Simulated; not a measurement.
# LuSi2: response to strain

Aim: deform LuSi2 (zz strain of +2 %) and compute stress, forces and field gradients with LAPW, PAW and all-electron datasets made for the crystal.

Program: an electronic-structure code. Level of theory: DFT PBEsol, scalar-relativistic. These are calculated values, not measurements.

## Step 1: Starting point

Symmetry: P6/mmm, No. 191, hexagonal system. Conventional cell: a = 3.750 Å, b = 3.750 Å, c = 4.050 Å, α = 90.00°, β = 90.00°, γ = 120.00°. Lu (site symmetry 6/mmm) is surrounded by 12 Si at 2.96 Å. Si (site symmetry -6m2) is surrounded by 3 Si at 2.17 Å and 6 Lu at 2.96 Å.

Structure file:

```cif
data_structure
_symmetry_space_group_name_H-M 'P 1'
_symmetry_Int_Tables_number 1
_cell_length_a 3.7500
_cell_length_b 3.7500
_cell_length_c 4.0500
_cell_angle_alpha 90.000
_cell_angle_beta 90.000
_cell_angle_gamma 120.000
_cell_volume 49.32
loop_
_atom_site_label
_atom_site_type_symbol
_atom_site_fract_x
_atom_site_fract_y
_atom_site_fract_z
_atom_site_occupancy
Lu1 Lu 0.00000 0.00000 0.00000 1
Si1 Si 0.33333 0.66667 0.50000 1
Si2 Si 0.66667 0.33333 0.50000 1
```

Atoms are numbered in the order of the input: Lu1, Si2, Si3.

## Step 2: The deformed structure

Space group P6/mmm before, P6/mmm after.

## Step 3: LAPW, all electrons

input.yaml reads:

```yaml
crystal:
  lattice:
    - [3.7500020507, 0.0, 0.0]
    - [-1.8750010253, 3.2475970401, 0.0]
    - [0.0, 0.0, 4.131]
  atoms:
    - { symbol: Lu, position: [0.0, 0.0, 0.0] }
    - { symbol: Si, position: [0.3333333333, 0.6666666667, 0.5] }
    - { symbol: Si, position: [0.6666666667, 0.3333333333, 0.5] }
kpoints:
  mp_grid: { grid: [13, 13, 10] }
  band_path:
    path:
      - [0.0, 0.0, 0.0]
      - [0.5, 0.0, 0.0]
      - [0.3333333333, 0.3333333333, 0.0]
      - [0.0, 0.0, 0.0]
      - [0.0, 0.0, 0.5]
      - [0.5, 0.0, 0.5]
      - [0.3333333333, 0.3333333333, 0.5]
      - [0.0, 0.0, 0.5]
      - [0.5, 0.0, 0.5]
    npoints: 5
scf:
  occupations: { method: fermi_dirac, width: 0.05 }
hamiltonian:
  xc: pbesol
  pseudopotentials: { kind: all_electron, lapw: { basis_error: 0.0005 } }
output:
  forces: true
  stress: true
  eigenvalues: true
```

Started as:

```bash
$ dft run input.yaml --threads 1 --pin off --max-ram 4096MiB --backend cpu --events-out ev --progress --plain --runs-dir out
```

What it wrote (excerpt; [...] marks lines left out):

```text
LAPW: plane waves up to 9.007 Å⁻¹, error target 5.0e-4 eV per atom; small_component_spin mean_spin; Si in spheres of 1.083 Å, 12 of its electrons in bands, Dirac shells []; Lu in spheres of 1.410 Å, 41 of its electrons in bands, Dirac shells []
[...]
Pseudopotentials: kind: all_electron
Pseudopotential: Lu, LAPW, valence charge 41, Koelling and Harmon's equation, gaussian nucleus
Pseudopotential: Si, LAPW, valence charge 12, Koelling and Harmon's equation, gaussian nucleus
Functional definition: PBEsol
[...]
Crystal: 3 atoms, lattice volume = 50.309 Å³
Basis set: ecut = 309.07773694550735 eV, 635 PW (Γ), exchange–correlation at level 2
Bands: 39, of which v1, the nominal top of the filled ones, is band 33 counted from 1 (32 counted from 0)
Symmetry: 24 space group operations
Space group: P6/mmm (ITA 191), of the structure as read, at distance tolerance 3.7e-5 Å
k-points: 126 of 1690
[...]
SCF iter   1: F=—  HF=-411879.555367 eV  |F-HF|=—  |Δ(HF+E_count)|=         —  Δρ=3.64e-2  dr2=1.56e0  ethr=2.40e-3  ⟨swp⟩=2.0  Hψ=30932  notcnv=0
[...]
the basis was enlarged: its passes take 331.5 KiB over the memory plan, 1 of 1 planned eigensolver slots
[...]
SCF iter  10: F=-411879.002002 eV  HF=-411879.002002 eV  |F-HF|=1.04e-8  |Δ(HF+E_count)|=   8.83e-8  Δρ=4.05e-6  dr2=1.10e-8  ethr=2.12e-10  ⟨swp⟩=2.0  Hψ=14085  notcnv=0
[...]
NSCF: frozen V_eff on 41 k-points
SCF converged after 10 iterations
Free energy (F): -411879.002002 eV
[...]
E sigma→0 (E₀):  -411878.994018 eV
Entropy (-TS):   -0.015969 eV (-5.323 meV/atom)
Fermi energy:    16.248928 eV
[...]
--- Forces (eV/Å), atoms counted from 1 ---
  atom   1  Lu     0.00000000     0.00000000     0.00000000
  atom   2  Si     0.00000000     0.00000000     0.00000000
  atom   3  Si    -0.00000000    -0.00000000     0.00000000
[...]
--- Stress (GPa, compression-positive) ---
       20.631337      -0.000000       0.000000
       -0.000000      20.631337       0.000000
        0.000000       0.000000      -7.469811
  P = ⅓ Tr σ = 11.2643 GPa (112.643 kbar)
--- Band table (eV; the first three rows and the last of 126) ---
[...]
```

Run time: 35 s. Hardware: 1 thread of Intel Xeon 6975P-C (Granite Rapids), shared host; peak memory 0.78 GiB.

Read from it: pressure 11.26 GPa; no gap.

## Step 4: PAW on the default files

input.yaml reads:

```yaml
crystal:
  lattice:
    - [3.7500020507, 0.0, 0.0]
    - [-1.8750010253, 3.2475970401, 0.0]
    - [0.0, 0.0, 4.131]
  atoms:
    - { symbol: Lu, position: [0.0, 0.0, 0.0] }
    - { symbol: Si, position: [0.3333333333, 0.6666666667, 0.5] }
    - { symbol: Si, position: [0.6666666667, 0.3333333333, 0.5] }
kpoints:
  mp_grid: { grid: [13, 13, 10] }
scf:
  occupations: { method: fermi_dirac, width: 0.05 }
hamiltonian:
  xc: pbesol
  pseudopotentials: { kind: paw }
output:
  forces: true
  stress: true
  eigenvalues: true
  efg: { contact_densities: true }
  write_density: true
  write_potential: true
  elf: true
  volumetric_format: npy
```

Started as:

```bash
$ dft run input.yaml --threads 1 --pin off --max-ram 4096MiB --backend cpu --events-out ev --progress --plain --runs-dir out
```

What it wrote (excerpt; [...] marks lines left out):

```text
Lu: output.efg is read without spin–orbit coupling, which moves field gradients at and beside such atoms by some per cent and up to a factor of two; PAW files take it under magnetization.noncollinear and magnetization.spin_orbit
[...]
Pseudopotentials: kind: paw
Pseudopotential: Lu, paw, valence charge 25, recommended cutoff 420 eV (normal)
Pseudopotential: Si, paw, valence charge 4, recommended cutoff 420 eV (normal)
Functional definition: PBEsol
[...]
Crystal: 3 atoms, lattice volume = 50.309 Å³
Basis set: ecut = 420 eV, 997 PW (Γ), exchange–correlation on 54×54×60 points (8 copies of the dense FFT grid, shifted against one another)
Bands: 21, of which v1, the nominal top of the filled ones, is band 17 counted from 1 (16 counted from 0)
Symmetry: 24 space group operations
Space group: P6/mmm (ITA 191), of the structure as read, at distance tolerance 3.7e-5 Å
k-points: 126 of 1690
[...]
       20.733635       0.000000       0.000000
        0.000000      20.733635       0.000000
        0.000000       0.000000      -7.473076
  P = ⅓ Tr σ = 11.3314 GPa (113.314 kbar)
--- PAW observables at the nuclei: V_zz in 10²¹ V/m², potentials from the cell's mean, atoms counted from 1 ---
  atom   1  Lu V_zz =    -0.297188   η = 0.0000   by run symmetry: allowed
            electrostatic potential = -13870.186435 V   contact ρ = 6955982.194305 e/Å³
  atom   2  Si V_zz =    +0.386754   η = 0.0000   by run symmetry: allowed
            electrostatic potential = -1366.962354 V   contact ρ = 12760.178216 e/Å³
  atom   3  Si V_zz =    +0.386754   η = 0.0000   by run symmetry: allowed
            electrostatic potential = -1366.962354 V   contact ρ = 12760.178216 e/Å³
--- Band table (eV; the first three rows and the last of 126) ---
  k-point 0: bands = ["-41.8416", "-12.6081", "-12.4768", "-12.4768", "0.9705", "9.2322", "9.2731", "9.2997", "9.2997", "9.3035", "9.3035", "9.3649", "10.9720", "11.1282", "11.1282", "11.9904", "15.2347", "15.7221", "15.7221", "17.3204", "17.3204"]
[...]
```

Run time: 7.1 s. Hardware: 1 thread of Intel Xeon 6975P-C (Granite Rapids), shared host; peak memory 0.52 GiB.

Result: pressure 11.33 GPa; no gap; Vzz Lu1 -0.30 (η = 0.00), Si2 0.39 (η = 0.00) (10²¹ V/m²).

Density in a lattice plane of the grid's cell (edges 3.75 and 3.75 Å, at 0.500 of the third edge), which holds Si.

Ten even steps from ' ' (0.08 e/Å³) to '@' (0.61 e/Å³):
```
    ....::::==++**%%@@@@@@@@##**++--::......    
  ....::::--++**##%%%%@@%%%%##++==--::......    
....::::--==++****************++==--::..........
::::--==++++++++==----==++++++++==--::::........
----==++++++==::......::==++**++==----::::::::::
==++******==::      ..--++******++====--------==
**######**--..      ::==**####****++++======++++
%%%%%%##++--..  ..::==##%%%%%%####**++++++****##
@@@@@@%%**--::::--++##@@@@@@@@%%##**++++**##%%%%
@@@@@@##**======**##@@@@@@@@@@##**======**##@@@@
@@%%%%##**++++**##%%@@@@@@@@##++--::::--**%%@@@@
%%##****++++++**####%%%%%%##==::..  ..--++##%%%%
**++++======++++****####**==::      ..--**######
====--------====++******++--..      ::==******++
--::::::::::----==++**++==::......::==++++++==--
::........::::--==++++++++==----==++++++++==--::
............::--==++****************++==--::::..
      ......::--==++##%%%%@@%%%%##**++--::::....
      ......::--++**##@@@@@@@@%%**++==::::....  
      ....::--==++##%%@@@@@@%%##++==--::....    
```
Columns run along the first of these edges and rows up along the second, over one cell in 24 and 20 even steps from the bottom left corner. Atoms in the plane (fractional): Si at (0.33, 0.67), Si at (0.67, 0.33).

ELF in the same plane.

Values, 12 rows by 12 columns:
```
0.26 0.32 0.44 0.60 0.72 0.78 0.78 0.73 0.60 0.44 0.32 0.26
0.34 0.44 0.53 0.54 0.48 0.47 0.49 0.56 0.54 0.44 0.35 0.32
0.52 0.60 0.54 0.29 0.23 0.22 0.30 0.56 0.60 0.52 0.44 0.44
0.71 0.72 0.48 0.23 0.36 0.23 0.48 0.73 0.70 0.60 0.54 0.60
0.82 0.78 0.47 0.22 0.23 0.47 0.77 0.82 0.73 0.56 0.56 0.73
0.85 0.78 0.49 0.30 0.48 0.77 0.85 0.77 0.48 0.30 0.49 0.78
0.82 0.73 0.56 0.56 0.73 0.82 0.77 0.47 0.23 0.22 0.47 0.78
0.71 0.60 0.54 0.60 0.70 0.73 0.48 0.23 0.36 0.23 0.48 0.72
0.52 0.44 0.44 0.52 0.60 0.56 0.30 0.22 0.23 0.29 0.54 0.60
0.34 0.32 0.35 0.44 0.54 0.56 0.49 0.47 0.48 0.54 0.53 0.44
0.26 0.26 0.32 0.44 0.60 0.73 0.78 0.78 0.72 0.60 0.44 0.32
0.24 0.26 0.34 0.52 0.71 0.82 0.85 0.82 0.71 0.52 0.34 0.26
```
Columns run along the first of these edges and rows up along the second, over one cell in 12 and 12 even steps from the bottom left corner. Atoms in the plane (fractional): Si at (0.33, 0.67), Si at (0.67, 0.33).

Both are smooth fields of the valence electrons: close to the nuclei they are not physical.

The highest ELF values outside the cores: 0.85 on the Si–Si line, 1.1 Å from Si; 0.74 beside Si, off the lines to its neighbours, 1.1 Å from Si.

## Step 5: Datasets made for this crystal

input.yaml: that of step 4 with these lines changed.

```diff
@@ -15,3 +15,3 @@
   xc: pbesol
-  pseudopotentials: { kind: paw }
+  pseudopotentials: { kind: all_electron, datasets: crystal }
 output:
@@ -21,5 +21 @@
   efg: { contact_densities: true }
-  write_density: true
-  write_potential: true
-  elf: true
-  volumetric_format: npy
```

Started as:

```bash
$ dft run input.yaml --threads 1 --pin off --max-ram 4096MiB --backend cpu --events-out ev --progress --plain --runs-dir out
```

What it wrote (excerpt; [...] marks lines left out):

```text
[...]
Lu: output.efg is read without spin–orbit coupling, which moves field gradients at and beside such atoms by some per cent and up to a factor of two; PAW files take it under magnetization.noncollinear and magnetization.spin_orbit
[...]
Pseudopotentials: kind: all_electron
Pseudopotential: Lu, paw, valence charge 25, recommended cutoff 340 eV (normal), Koelling and Harmon's equation, gaussian nucleus
Pseudopotential: Si, paw, valence charge 4, recommended cutoff 340 eV (normal), Koelling and Harmon's equation, gaussian nucleus
Functional definition: PBEsol
[...]
Crystal: 3 atoms, lattice volume = 50.309 Å³
Basis set: ecut = 340 eV, 733 PW (Γ), exchange–correlation on 48×48×50 points (8 copies of the dense FFT grid, shifted against one another)
Bands: 21, of which v1, the nominal top of the filled ones, is band 17 counted from 1 (16 counted from 0)
Symmetry: 24 space group operations
[...]
       20.627316      -0.000000       0.000000
       -0.000000      20.627316       0.000000
        0.000000       0.000000      -7.473282
  P = ⅓ Tr σ = 11.2604 GPa (112.604 kbar)
--- PAW observables at the nuclei: V_zz in 10²¹ V/m², potentials from the cell's mean, atoms counted from 1 ---
  atom   1  Lu V_zz =    -0.617258   η = 0.0000   by run symmetry: allowed
            electrostatic potential = -13867.541479 V   contact ρ = 6952861.112406 e/Å³
  atom   2  Si V_zz =    +0.237867   η = 0.0000   by run symmetry: allowed
            electrostatic potential = -1365.202425 V   contact ρ = 12769.075031 e/Å³
  atom   3  Si V_zz =    +0.237867   η = 0.0000   by run symmetry: allowed
            electrostatic potential = -1365.202425 V   contact ρ = 12769.075031 e/Å³
--- Band table (eV; the first three rows and the last of 126) ---
  k-point 0: bands = ["-40.1282", "-10.8925", "-10.7620", "-10.7620", "2.6865", "10.9422", "10.9819", "11.0092", "11.0092", "11.0127", "11.0127", "11.0736", "12.6867", "12.8439", "12.8439", "13.7099", "16.9486", "17.4421", "17.4421"]
[...]
```

Wall time 18 s (1 thread of Intel Xeon 6975P-C (Granite Rapids), shared host); peak memory 0.83 GiB.

This run gives: pressure 11.26 GPa; no gap; Vzz Lu1 -0.62 (η = 0.00), Si2 0.24 (η = 0.00) (10²¹ V/m²).

## Step 6: Stress and forces compared

Stress (GPa, compression positive):

| method | xx | yy | zz | yz | xz | xy |
| --- | --- | --- | --- | --- | --- | --- |
| LAPW | 20.63 | 20.63 | -7.47 | 0.00 | 0.00 | 0.00 |
| PAW | 20.73 | 20.73 | -7.47 | 0.00 | 0.00 | 0.00 |
| crystal datasets | 20.63 | 20.63 | -7.47 | 0.00 | 0.00 | 0.00 |

| method | pressure (GPa) | Vzz Lu1 (10²¹ V/m²) | Vzz Si2 (10²¹ V/m²) | SCF cycles, all passes |
| --- | --- | --- | --- | --- |
| LAPW | 11.26 | – | – | 10 |
| PAW | 11.33 | -0.30 | 0.39 | 7 |
| crystal datasets | 11.26 | -0.62 | 0.24 | 9 |

## Step 7: What came out

```
                                 quantity                                              value
                                 pressure  LAPW 11.26, PAW 11.33, crystal datasets 11.26 GPa
largest shear or deviatoric stress (LAPW)                                          18.73 GPa
```

In words: The largest part of the stress beyond the pressure is 18.73 GPa in size, in the zz component; the atoms are carried along and not relaxed. No run of the undeformed cell stands beside it, so the pressure holds what the given cell had before the change. PAW: stress within 0.10 GPa of LAPW. Crystal datasets: stress within 0.01 GPa of LAPW. Spin-orbit coupling is left out, though the cell holds Lu; in elements this heavy it can shift bands and gaps by tenths of an eV.
